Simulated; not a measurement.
**GeCF (quartet): wB97M-V, B2PLYP, RPA-PBE over vertical spin and charge gaps and displaced geometries, cc-pVDZ**

How well do these functionals follow the top wave-function level for GeCF (quartet) over vertical spin and charge gaps and displaced geometries?

Computed with an electronic-structure code, Gaussian basis. Level: cc-pVDZ, all electrons in the functionals, frozen cores in the correlation of double hybrids and RPA.

Plan: wB97M-V, B2PLYP, RPA-PBE, at charge 0, quartet; charge 0, doublet; charge 0, sextet; charge 1, triplet; charge 1, quintet; displaced geometry v1; displaced geometry v2.

33 further runs of the same task are left out: 10 for a known fault of the program, 8 that didn't finish, 15 set aside as unsound or not needed.

## Step 1: The geometry

The geometry is a PBE0/def2-TZVP stationary point (not a proven minimum). No spin-orbit coupling is included. The filled d shell of Ge may be among the frozen orbitals whatever the setting's name suggests; the logs give the count.

3 atoms, charge 0, spin multiplicity 4.

Atoms are counted from 1 here; the program's logs count them from 0.

Bond lengths: C1–Ge2 1.970 Å, Ge2–F3 1.753 Å. Angles: C1–Ge2–F3 100.8°.

As a file:

```xyz
3

C     0.0000   -1.0038    1.5291
Ge    0.0000    0.3452    0.0936
F     0.0000   -0.6852   -1.3247
```

No dispersion term is added; wB97M-V holds VV10 nonlocal correlation.

The geometry shown and the zero of energy belong to the point charge 0, quartet. The yardstick, UCCSDT(Q), and other wave-function levels (R restricted, U unrestricted, valence and pair active spaces) come from earlier runs.

## Step 2: wB97M-V, charge 0, quartet

The input, in.yaml:

```yaml
crystal:
  periodic: [false, false, false]
  atoms:
    - {symbol: C, position_ang: [0.000000, -1.003813, 1.529108]}
    - {symbol: Ge, position_ang: [0.000000, 0.345191, 0.093628]}
    - {symbol: F, position_ang: [0.000000, -0.685225, -1.324681]}
basis:
  gaussian: {orbitals: cc-pVDZ}
magnetization: {spin_polarized: true, initial_magnetization: 3}
hamiltonian: {xc: {name: wB97M-V}}
output: {forces: true, orbitals: {seedname: orbitals}}
```

Started as:

```console
> dft run in.yaml --threads 1 --pin off --events-out ev --progress --plain --max-ram 2393MiB
```

Output, cut to the lines that bear on the results:

```text
Functional definition: wB97M-V
  name "wB97M-V"
  cite "Mardirossian & Head-Gordon, J. Chem. Phys. 144, 214110 (2016) doi:10.1063/1.4952647"
  cite "Becke, J. Chem. Phys. 107, 8554 (1997) doi:10.1063/1.475007"
  cite "Vydrov & Van Voorhis, J. Chem. Phys. 133, 244103 (2010) doi:10.1063/1.3521275"
  # Of w^i u^j: cxij and so on, Table III.
[...]
  gx(w, u) = 1 - cx + cx01*u + cx10*w
  gss(w, u) = css00 + css04*u^4 + css10*w + css20*w^2 + css43*w^4*u^3
  gos(w, u) = cos00 + cos10*w + (cos20 + cos21*u)*w^2 + (cos60 + cos61*u)*w^6
[...]
      + integral(e_c_pw_mod_opposite_spin*gos(b97_w_opposite, b97_u_opposite)) + vv10(b, c)
592 factors; integrals over basis functions are off by at most 7.1e-4 eV
142 factors; integrals over basis functions are off by at most 1.5e-5 eV
[...]
mean field -60262.52841513 eV, -2214.6070718472 hartree, gradient 2.8e-5 eV, S^2 3.755517; 0 other end points of the search recorded, 0 dependent functions left out
[...]
reference -60262.52844351 eV, -2214.6070728900 hartree; 25, 22 occupied and 30, 33 virtual orbitals, 592 factors
Total energy: -60262.52844351 eV, -2214.6070728900 hartree
Atom 0 at     0.000000    -1.003813     1.529108 Å, force     0.000000    -0.145766     0.133690 eV/Å
Atom 1 at     0.000000     0.345191     0.093628 Å, force    -0.000000     0.412755     0.205761 eV/Å
Atom 2 at     0.000000    -0.685225    -1.324681 Å, force     0.000000    -0.266988    -0.339452 eV/Å
Dipole moment:    -0.000000     0.433864     0.070631 e Å
```

Wall time 7 s (1 thread of AMD EPYC 9R14, shared host).

From the report: ⟨S²⟩ of the determinant 3.756 (pure quartet: 3.75).

## Step 3: wB97M-V, charge 0, doublet

Changes to in.yaml since step 2:

```diff
@@ -8,4 +8,4 @@
   gaussian: {orbitals: cc-pVDZ}
-magnetization: {spin_polarized: true, initial_magnetization: 3}
+magnetization: {spin_polarized: true, initial_magnetization: 1}
 hamiltonian: {xc: {name: wB97M-V}}
-output: {forces: true, orbitals: {seedname: orbitals}}
+output: {orbitals: {seedname: orbitals}}
```

The command is unchanged.

Output, cut to the lines that bear on the results:

```text
Functional definition: wB97M-V
  name "wB97M-V"
  cite "Mardirossian & Head-Gordon, J. Chem. Phys. 144, 214110 (2016) doi:10.1063/1.4952647"
  cite "Becke, J. Chem. Phys. 107, 8554 (1997) doi:10.1063/1.475007"
  cite "Vydrov & Van Voorhis, J. Chem. Phys. 133, 244103 (2010) doi:10.1063/1.3521275"
  # Of w^i u^j: cxij and so on, Table III.
[...]
  gx(w, u) = 1 - cx + cx01*u + cx10*w
  gss(w, u) = css00 + css04*u^4 + css10*w + css20*w^2 + css43*w^4*u^3
  gos(w, u) = cos00 + cos10*w + (cos20 + cos21*u)*w^2 + (cos60 + cos61*u)*w^6
[...]
      + integral(e_c_pw_mod_opposite_spin*gos(b97_w_opposite, b97_u_opposite)) + vv10(b, c)
592 factors; integrals over basis functions are off by at most 7.1e-4 eV
142 factors; integrals over basis functions are off by at most 1.5e-5 eV
[...]
mean field -60261.98748173 eV, -2214.5871929112 hartree, gradient 3.2e-6 eV, S^2 1.360765; 15 other end points of the search recorded, 0 dependent functions left out
reference -60261.98751037 eV, -2214.5871939640 hartree; 24, 23 occupied and 31, 32 virtual orbitals, 592 factors
Total energy: -60261.98751037 eV, -2214.5871939640 hartree
```

Wall time 48 s (1 thread of AMD EPYC 9R14, shared host); peak memory 0.26 GiB.

From the report: ⟨S²⟩ of the determinant 1.361 (pure doublet: 0.75). The determinant is far from a pure spin state, so its energy mixes those of several spin states (harmless only where they are near-degenerate, as at dissociation).

From charge 0, quartet: +52.2 kJ/mol.

## Step 4: wB97M-V, charge 0, sextet

Changes to in.yaml since step 3:

```diff
@@ -8,4 +8,4 @@
   gaussian: {orbitals: cc-pVDZ}
-magnetization: {spin_polarized: true, initial_magnetization: 1}
+magnetization: {spin_polarized: true, initial_magnetization: 5}
 hamiltonian: {xc: {name: wB97M-V}}
-output: {orbitals: {seedname: orbitals}}
+output: {forces: true, orbitals: {seedname: orbitals}}
```

Launched as before.

Output, cut to the lines that bear on the results:

```text
Functional definition: wB97M-V
  name "wB97M-V"
  cite "Mardirossian & Head-Gordon, J. Chem. Phys. 144, 214110 (2016) doi:10.1063/1.4952647"
  cite "Becke, J. Chem. Phys. 107, 8554 (1997) doi:10.1063/1.475007"
  cite "Vydrov & Van Voorhis, J. Chem. Phys. 133, 244103 (2010) doi:10.1063/1.3521275"
  # Of w^i u^j: cxij and so on, Table III.
[...]
  gx(w, u) = 1 - cx + cx01*u + cx10*w
  gss(w, u) = css00 + css04*u^4 + css10*w + css20*w^2 + css43*w^4*u^3
  gos(w, u) = cos00 + cos10*w + (cos20 + cos21*u)*w^2 + (cos60 + cos61*u)*w^6
[...]
      + integral(e_c_pw_mod_opposite_spin*gos(b97_w_opposite, b97_u_opposite)) + vv10(b, c)
592 factors; integrals over basis functions are off by at most 7.1e-4 eV
142 factors; integrals over basis functions are off by at most 1.5e-5 eV
[...]
mean field -60258.21052184 eV, -2214.4483921955 hartree, gradient 2.7e-5 eV, S^2 8.754239; 0 other end points of the search recorded, 0 dependent functions left out
[...]
reference -60258.21054942 eV, -2214.4483932089 hartree; 26, 21 occupied and 29, 34 virtual orbitals, 592 factors
Total energy: -60258.21054942 eV, -2214.4483932089 hartree
Atom 0 at     0.000000    -1.003813     1.529108 Å, force    -0.000000     0.184389     0.289348 eV/Å
Atom 1 at     0.000000     0.345191     0.093628 Å, force    -0.000000    -0.153607     0.388706 eV/Å
Atom 2 at     0.000000    -0.685225    -1.324681 Å, force     0.000000    -0.030782    -0.678055 eV/Å
Dipole moment:    -0.000000     0.396665     0.164837 e Å
```

Run time: 7 s. Hardware: 1 thread of AMD EPYC 9R14, shared host.

From the report: ⟨S²⟩ of the determinant 8.754 (pure sextet: 8.75).

From charge 0, quartet: +416.6 kJ/mol.

## Step 5: wB97M-V, charge 1, triplet

Changes to in.yaml since step 4:

```diff
@@ -8,3 +8,4 @@
   gaussian: {orbitals: cc-pVDZ}
-magnetization: {spin_polarized: true, initial_magnetization: 5}
+total_charge: 1
+magnetization: {spin_polarized: true, initial_magnetization: 2}
 hamiltonian: {xc: {name: wB97M-V}}
```

The command is unchanged.

Output, cut to the lines that bear on the results:

```text
Functional definition: wB97M-V
  name "wB97M-V"
  cite "Mardirossian & Head-Gordon, J. Chem. Phys. 144, 214110 (2016) doi:10.1063/1.4952647"
  cite "Becke, J. Chem. Phys. 107, 8554 (1997) doi:10.1063/1.475007"
  cite "Vydrov & Van Voorhis, J. Chem. Phys. 133, 244103 (2010) doi:10.1063/1.3521275"
  # Of w^i u^j: cxij and so on, Table III.
[...]
  gx(w, u) = 1 - cx + cx01*u + cx10*w
  gss(w, u) = css00 + css04*u^4 + css10*w + css20*w^2 + css43*w^4*u^3
  gos(w, u) = cos00 + cos10*w + (cos20 + cos21*u)*w^2 + (cos60 + cos61*u)*w^6
[...]
      + integral(e_c_pw_mod_opposite_spin*gos(b97_w_opposite, b97_u_opposite)) + vv10(b, c)
592 factors; integrals over basis functions are off by at most 7.1e-4 eV
142 factors; integrals over basis functions are off by at most 1.5e-5 eV
[...]
mean field -60252.98277830 eV, -2214.2562761641 hartree, gradient 1.4e-5 eV, S^2 2.008777; 3 other end points of the search recorded, 0 dependent functions left out
[...]
reference -60252.98280699 eV, -2214.2562772182 hartree; 24, 22 occupied and 31, 33 virtual orbitals, 592 factors
Total energy: -60252.98280699 eV, -2214.2562772182 hartree
Atom 0 at     0.000000    -1.003813     1.529108 Å, force    -0.000000    -1.335976     1.438559 eV/Å
Atom 1 at     0.000000     0.345191     0.093628 Å, force    -0.000000     0.700575    -2.290975 eV/Å
Atom 2 at     0.000000    -0.685225    -1.324681 Å, force     0.000000     0.635401     0.852416 eV/Å
Dipole moment:    -0.000000     0.177908     0.666731 e Å
```

Wall time 9.5 s (1 thread of AMD EPYC 9R14, shared host).

From the report: ⟨S²⟩ of the determinant 2.009 (pure triplet: 2.00).

From charge 0, quartet: +921.0 kJ/mol.

## Step 6: wB97M-V, charge 1, quintet

Changes to in.yaml since step 5:

```diff
@@ -9,4 +9,4 @@
 total_charge: 1
-magnetization: {spin_polarized: true, initial_magnetization: 2}
+magnetization: {spin_polarized: true, initial_magnetization: 4}
 hamiltonian: {xc: {name: wB97M-V}}
-output: {forces: true, orbitals: {seedname: orbitals}}
+output: {orbitals: {seedname: orbitals}}
```

Launched as before.

Output, cut to the lines that bear on the results:

```text
Functional definition: wB97M-V
  name "wB97M-V"
  cite "Mardirossian & Head-Gordon, J. Chem. Phys. 144, 214110 (2016) doi:10.1063/1.4952647"
  cite "Becke, J. Chem. Phys. 107, 8554 (1997) doi:10.1063/1.475007"
  cite "Vydrov & Van Voorhis, J. Chem. Phys. 133, 244103 (2010) doi:10.1063/1.3521275"
  # Of w^i u^j: cxij and so on, Table III.
[...]
  gx(w, u) = 1 - cx + cx01*u + cx10*w
  gss(w, u) = css00 + css04*u^4 + css10*w + css20*w^2 + css43*w^4*u^3
  gos(w, u) = cos00 + cos10*w + (cos20 + cos21*u)*w^2 + (cos60 + cos61*u)*w^6
[...]
      + integral(e_c_pw_mod_opposite_spin*gos(b97_w_opposite, b97_u_opposite)) + vv10(b, c)
592 factors; integrals over basis functions are off by at most 7.1e-4 eV
142 factors; integrals over basis functions are off by at most 1.5e-5 eV
[...]
mean field -60251.06107318 eV, -2214.1856548033 hartree, gradient 5.6e-5 eV, S^2 6.006326; 0 other end points of the search recorded, 0 dependent functions left out
reference -60251.06110176 eV, -2214.1856558535 hartree; 25, 21 occupied and 30, 34 virtual orbitals, 592 factors
Total energy: -60251.06110176 eV, -2214.1856558535 hartree
```

Run time: 6 s. Hardware: 1 thread of AMD EPYC 9R14, shared host.

From the report: ⟨S²⟩ of the determinant 6.006 (pure quintet: 6.00).

From charge 0, quartet: +1106.4 kJ/mol.

## Step 7: wB97M-V, displaced geometry v1

The input, in.yaml:

```yaml
crystal:
  periodic: [false, false, false]
  atoms:
    - {symbol: C, position_ang: [-0.008055, -1.000412, 1.546780]}
    - {symbol: Ge, position_ang: [-0.008888, 0.332449, 0.100147]}
    - {symbol: F, position_ang: [0.039076, -0.638657, -1.360776]}
basis:
  gaussian: {orbitals: cc-pVDZ}
magnetization: {spin_polarized: true, initial_magnetization: 3}
hamiltonian: {xc: {name: wB97M-V}}
output: {orbitals: {seedname: orbitals}}
```

Launched as before.

Output, cut to the lines that bear on the results:

```text
Functional definition: wB97M-V
  name "wB97M-V"
  cite "Mardirossian & Head-Gordon, J. Chem. Phys. 144, 214110 (2016) doi:10.1063/1.4952647"
  cite "Becke, J. Chem. Phys. 107, 8554 (1997) doi:10.1063/1.475007"
  cite "Vydrov & Van Voorhis, J. Chem. Phys. 133, 244103 (2010) doi:10.1063/1.3521275"
  # Of w^i u^j: cxij and so on, Table III.
[...]
  gx(w, u) = 1 - cx + cx01*u + cx10*w
  gss(w, u) = css00 + css04*u^4 + css10*w + css20*w^2 + css43*w^4*u^3
  gos(w, u) = cos00 + cos10*w + (cos20 + cos21*u)*w^2 + (cos60 + cos61*u)*w^6
[...]
      + integral(e_c_pw_mod_opposite_spin*gos(b97_w_opposite, b97_u_opposite)) + vv10(b, c)
592 factors; integrals over basis functions are off by at most 7.2e-4 eV
141 factors; integrals over basis functions are off by at most 1.5e-5 eV
[...]
mean field -60262.52190486 eV, -2214.6068325992 hartree, gradient 2.9e-5 eV, S^2 3.755575; 0 other end points of the search recorded, 0 dependent functions left out
reference -60262.52193325 eV, -2214.6068336426 hartree; 25, 22 occupied and 30, 33 virtual orbitals, 592 factors
Total energy: -60262.52193325 eV, -2214.6068336426 hartree
```

Wall time 6 s (1 thread of AMD EPYC 9R14, shared host).

From the report: ⟨S²⟩ of the determinant 3.756 (pure quartet: 3.75).

From charge 0, quartet: +0.6 kJ/mol.

## Step 8: wB97M-V, displaced geometry v2

The input, in.yaml:

```yaml
crystal:
  periodic: [false, false, false]
  atoms:
    - {symbol: C, position_ang: [0.131725, -1.005273, 1.520357]}
    - {symbol: Ge, position_ang: [-0.033150, 0.352105, 0.096471]}
    - {symbol: F, position_ang: [0.043471, -0.710735, -1.330018]}
basis:
  gaussian: {orbitals: cc-pVDZ}
magnetization: {spin_polarized: true, initial_magnetization: 3}
hamiltonian: {xc: {name: wB97M-V}}
output: {orbitals: {seedname: orbitals}}
```

Same command.

Output, cut to the lines that bear on the results:

```text
Functional definition: wB97M-V
  name "wB97M-V"
  cite "Mardirossian & Head-Gordon, J. Chem. Phys. 144, 214110 (2016) doi:10.1063/1.4952647"
  cite "Becke, J. Chem. Phys. 107, 8554 (1997) doi:10.1063/1.475007"
  cite "Vydrov & Van Voorhis, J. Chem. Phys. 133, 244103 (2010) doi:10.1063/1.3521275"
  # Of w^i u^j: cxij and so on, Table III.
[...]
  gx(w, u) = 1 - cx + cx01*u + cx10*w
  gss(w, u) = css00 + css04*u^4 + css10*w + css20*w^2 + css43*w^4*u^3
  gos(w, u) = cos00 + cos10*w + (cos20 + cos21*u)*w^2 + (cos60 + cos61*u)*w^6
[...]
      + integral(e_c_pw_mod_opposite_spin*gos(b97_w_opposite, b97_u_opposite)) + vv10(b, c)
592 factors; integrals over basis functions are off by at most 7.1e-4 eV
141 factors; integrals over basis functions are off by at most 1.6e-5 eV
[...]
mean field -60262.53032604 eV, -2214.6071420719 hartree, gradient 3.0e-5 eV, S^2 3.755502; 0 other end points of the search recorded, 0 dependent functions left out
reference -60262.53035442 eV, -2214.6071431147 hartree; 25, 22 occupied and 30, 33 virtual orbitals, 592 factors
Total energy: -60262.53035442 eV, -2214.6071431147 hartree
```

Wall time 6 s (1 thread of AMD EPYC 9R14, shared host).

From the report: ⟨S²⟩ of the determinant 3.756 (pure quartet: 3.75).

From charge 0, quartet: -0.2 kJ/mol.

## Step 9: B2PLYP, charge 0, quartet

The input, in.yaml:

```yaml
crystal:
  periodic: [false, false, false]
  atoms:
    - {symbol: C, position_ang: [0.000000, -1.003813, 1.529108]}
    - {symbol: Ge, position_ang: [0.000000, 0.345191, 0.093628]}
    - {symbol: F, position_ang: [0.000000, -0.685225, -1.324681]}
basis:
  gaussian: {orbitals: cc-pVDZ}
magnetization: {spin_polarized: true, initial_magnetization: 3}
hamiltonian: {xc: {name: B2PLYP}}
correlation: {electrons: outside_noble_gas}
```

Launched as before.

Output, cut to the lines that bear on the results:

```text
Functional definition: B2PLYP
  name "B2PLYP"
  cite "Grimme, J. Chem. Phys. 124, 034108 (2006) doi:10.1063/1.2148954"
  cite "Becke, Phys. Rev. A 38, 3098 (1988) doi:10.1103/PhysRevA.38.3098"
  cite "Lee, Yang & Parr, Phys. Rev. B 37, 785 (1988) doi:10.1103/PhysRevB.37.785"
[...]
592 factors; integrals over basis functions are off by at most 7.1e-4 eV
[...]
mean field -60249.28050898 eV, -2214.1202202760 hartree, gradient 6.0e-6 eV, S^2 3.757613; 0 other end points of the search recorded, 0 dependent functions left out
16 core orbitals not correlated: weight in the atoms' cores, before any rotation towards them, 0.948 or more for the frozen orbitals, at most 0.053 for the correlated occupied ones
reference -60249.28061455 eV, -2214.1202241556 hartree; 9, 6 occupied and 30, 33 virtual orbitals, 592 factors
second order -11.04821268 eV of doubles, -0.00000000 eV of singles
Total energy: -60252.26363197 eV, -2214.2298480239 hartree
```

Wall time 1.9 s (1 thread of AMD EPYC 9R14, shared host).

From the report: ⟨S²⟩ of the determinant 3.758 (pure quartet: 3.75).

## Step 10: B2PLYP, charge 0, doublet

Changes to in.yaml since step 9:

```diff
@@ -8,3 +8,3 @@
   gaussian: {orbitals: cc-pVDZ}
-magnetization: {spin_polarized: true, initial_magnetization: 3}
+magnetization: {spin_polarized: true, initial_magnetization: 1}
 hamiltonian: {xc: {name: B2PLYP}}
```

The command is unchanged.

Output, cut to the lines that bear on the results:

```text
Functional definition: B2PLYP
  name "B2PLYP"
  cite "Grimme, J. Chem. Phys. 124, 034108 (2006) doi:10.1063/1.2148954"
  cite "Becke, Phys. Rev. A 38, 3098 (1988) doi:10.1103/PhysRevA.38.3098"
  cite "Lee, Yang & Parr, Phys. Rev. B 37, 785 (1988) doi:10.1103/PhysRevB.37.785"
[...]
592 factors; integrals over basis functions are off by at most 7.1e-4 eV
[...]
mean field -60248.87855568 eV, -2214.1054487645 hartree, gradient 2.2e-6 eV, S^2 1.564496; 14 other end points of the search recorded, 0 dependent functions left out
16 core orbitals not correlated: weight in the atoms' cores, before any rotation towards them, 0.946 or more for the frozen orbitals, at most 0.057 for the correlated occupied ones
reference -60248.87865946 eV, -2214.1054525785 hartree; 8, 7 occupied and 31, 32 virtual orbitals, 592 factors
second order -10.94147380 eV of doubles, -0.00000000 eV of singles
Total energy: -60251.83285739 eV, -2214.2140173499 hartree
```

Wall time 20 s (1 thread of AMD EPYC 9R14, shared host).

From the report: ⟨S²⟩ of the determinant 1.564 (pure doublet: 0.75). The determinant is far from a pure spin state, so its energy mixes those of several spin states (harmless only where they are near-degenerate, as at dissociation).

From charge 0, quartet: +41.6 kJ/mol.

## Step 11: B2PLYP, charge 0, sextet

Changes to in.yaml since step 10:

```diff
@@ -8,3 +8,3 @@
   gaussian: {orbitals: cc-pVDZ}
-magnetization: {spin_polarized: true, initial_magnetization: 1}
+magnetization: {spin_polarized: true, initial_magnetization: 5}
 hamiltonian: {xc: {name: B2PLYP}}
```

The command is unchanged.

Output, cut to the lines that bear on the results:

```text
Functional definition: B2PLYP
  name "B2PLYP"
  cite "Grimme, J. Chem. Phys. 124, 034108 (2006) doi:10.1063/1.2148954"
  cite "Becke, Phys. Rev. A 38, 3098 (1988) doi:10.1103/PhysRevA.38.3098"
  cite "Lee, Yang & Parr, Phys. Rev. B 37, 785 (1988) doi:10.1103/PhysRevB.37.785"
[...]
592 factors; integrals over basis functions are off by at most 7.1e-4 eV
[...]
mean field -60245.42404466 eV, -2213.9784978262 hartree, gradient 7.7e-6 eV, S^2 8.756975; 0 other end points of the search recorded, 0 dependent functions left out
16 core orbitals not correlated: weight in the atoms' cores, before any rotation towards them, 0.945 or more for the frozen orbitals, at most 0.055 for the correlated occupied ones
reference -60245.42415439 eV, -2213.9785018585 hartree; 10, 5 occupied and 29, 34 virtual orbitals, 592 factors
second order -9.84157873 eV of doubles, -0.00000000 eV of singles
Total energy: -60248.08138064 eV, -2214.0761531223 hartree
```

Run time: 1.8 s. Hardware: 1 thread of AMD EPYC 9R14, shared host.

From the report: ⟨S²⟩ of the determinant 8.757 (pure sextet: 8.75).

From charge 0, quartet: +403.5 kJ/mol.

## Step 12: B2PLYP, charge 1, triplet

Changes to in.yaml since step 11:

```diff
@@ -8,3 +8,4 @@
   gaussian: {orbitals: cc-pVDZ}
-magnetization: {spin_polarized: true, initial_magnetization: 5}
+total_charge: 1
+magnetization: {spin_polarized: true, initial_magnetization: 2}
 hamiltonian: {xc: {name: B2PLYP}}
```

The command is unchanged.

Output, cut to the lines that bear on the results:

```text
Functional definition: B2PLYP
  name "B2PLYP"
  cite "Grimme, J. Chem. Phys. 124, 034108 (2006) doi:10.1063/1.2148954"
  cite "Becke, Phys. Rev. A 38, 3098 (1988) doi:10.1103/PhysRevA.38.3098"
  cite "Lee, Yang & Parr, Phys. Rev. B 37, 785 (1988) doi:10.1103/PhysRevB.37.785"
[...]
592 factors; integrals over basis functions are off by at most 7.1e-4 eV
[...]
mean field -60239.88717438 eV, -2213.7750215965 hartree, gradient 5.5e-6 eV, S^2 2.029134; 6 other end points of the search recorded, 0 dependent functions left out
16 core orbitals not correlated: weight in the atoms' cores, before any rotation towards them, 0.965 or more for the frozen orbitals, at most 0.034 for the correlated occupied ones
reference -60239.88728618 eV, -2213.7750257050 hartree; 8, 6 occupied and 31, 33 virtual orbitals, 592 factors
second order -10.91128369 eV of doubles, -0.00000000 eV of singles
Total energy: -60242.83333278 eV, -2213.8832909205 hartree
```

It took 4.8 s on 1 thread of AMD EPYC 9R14, shared host.

From the report: ⟨S²⟩ of the determinant 2.029 (pure triplet: 2.00).

From charge 0, quartet: +909.9 kJ/mol.

[end of part 1 of 2]
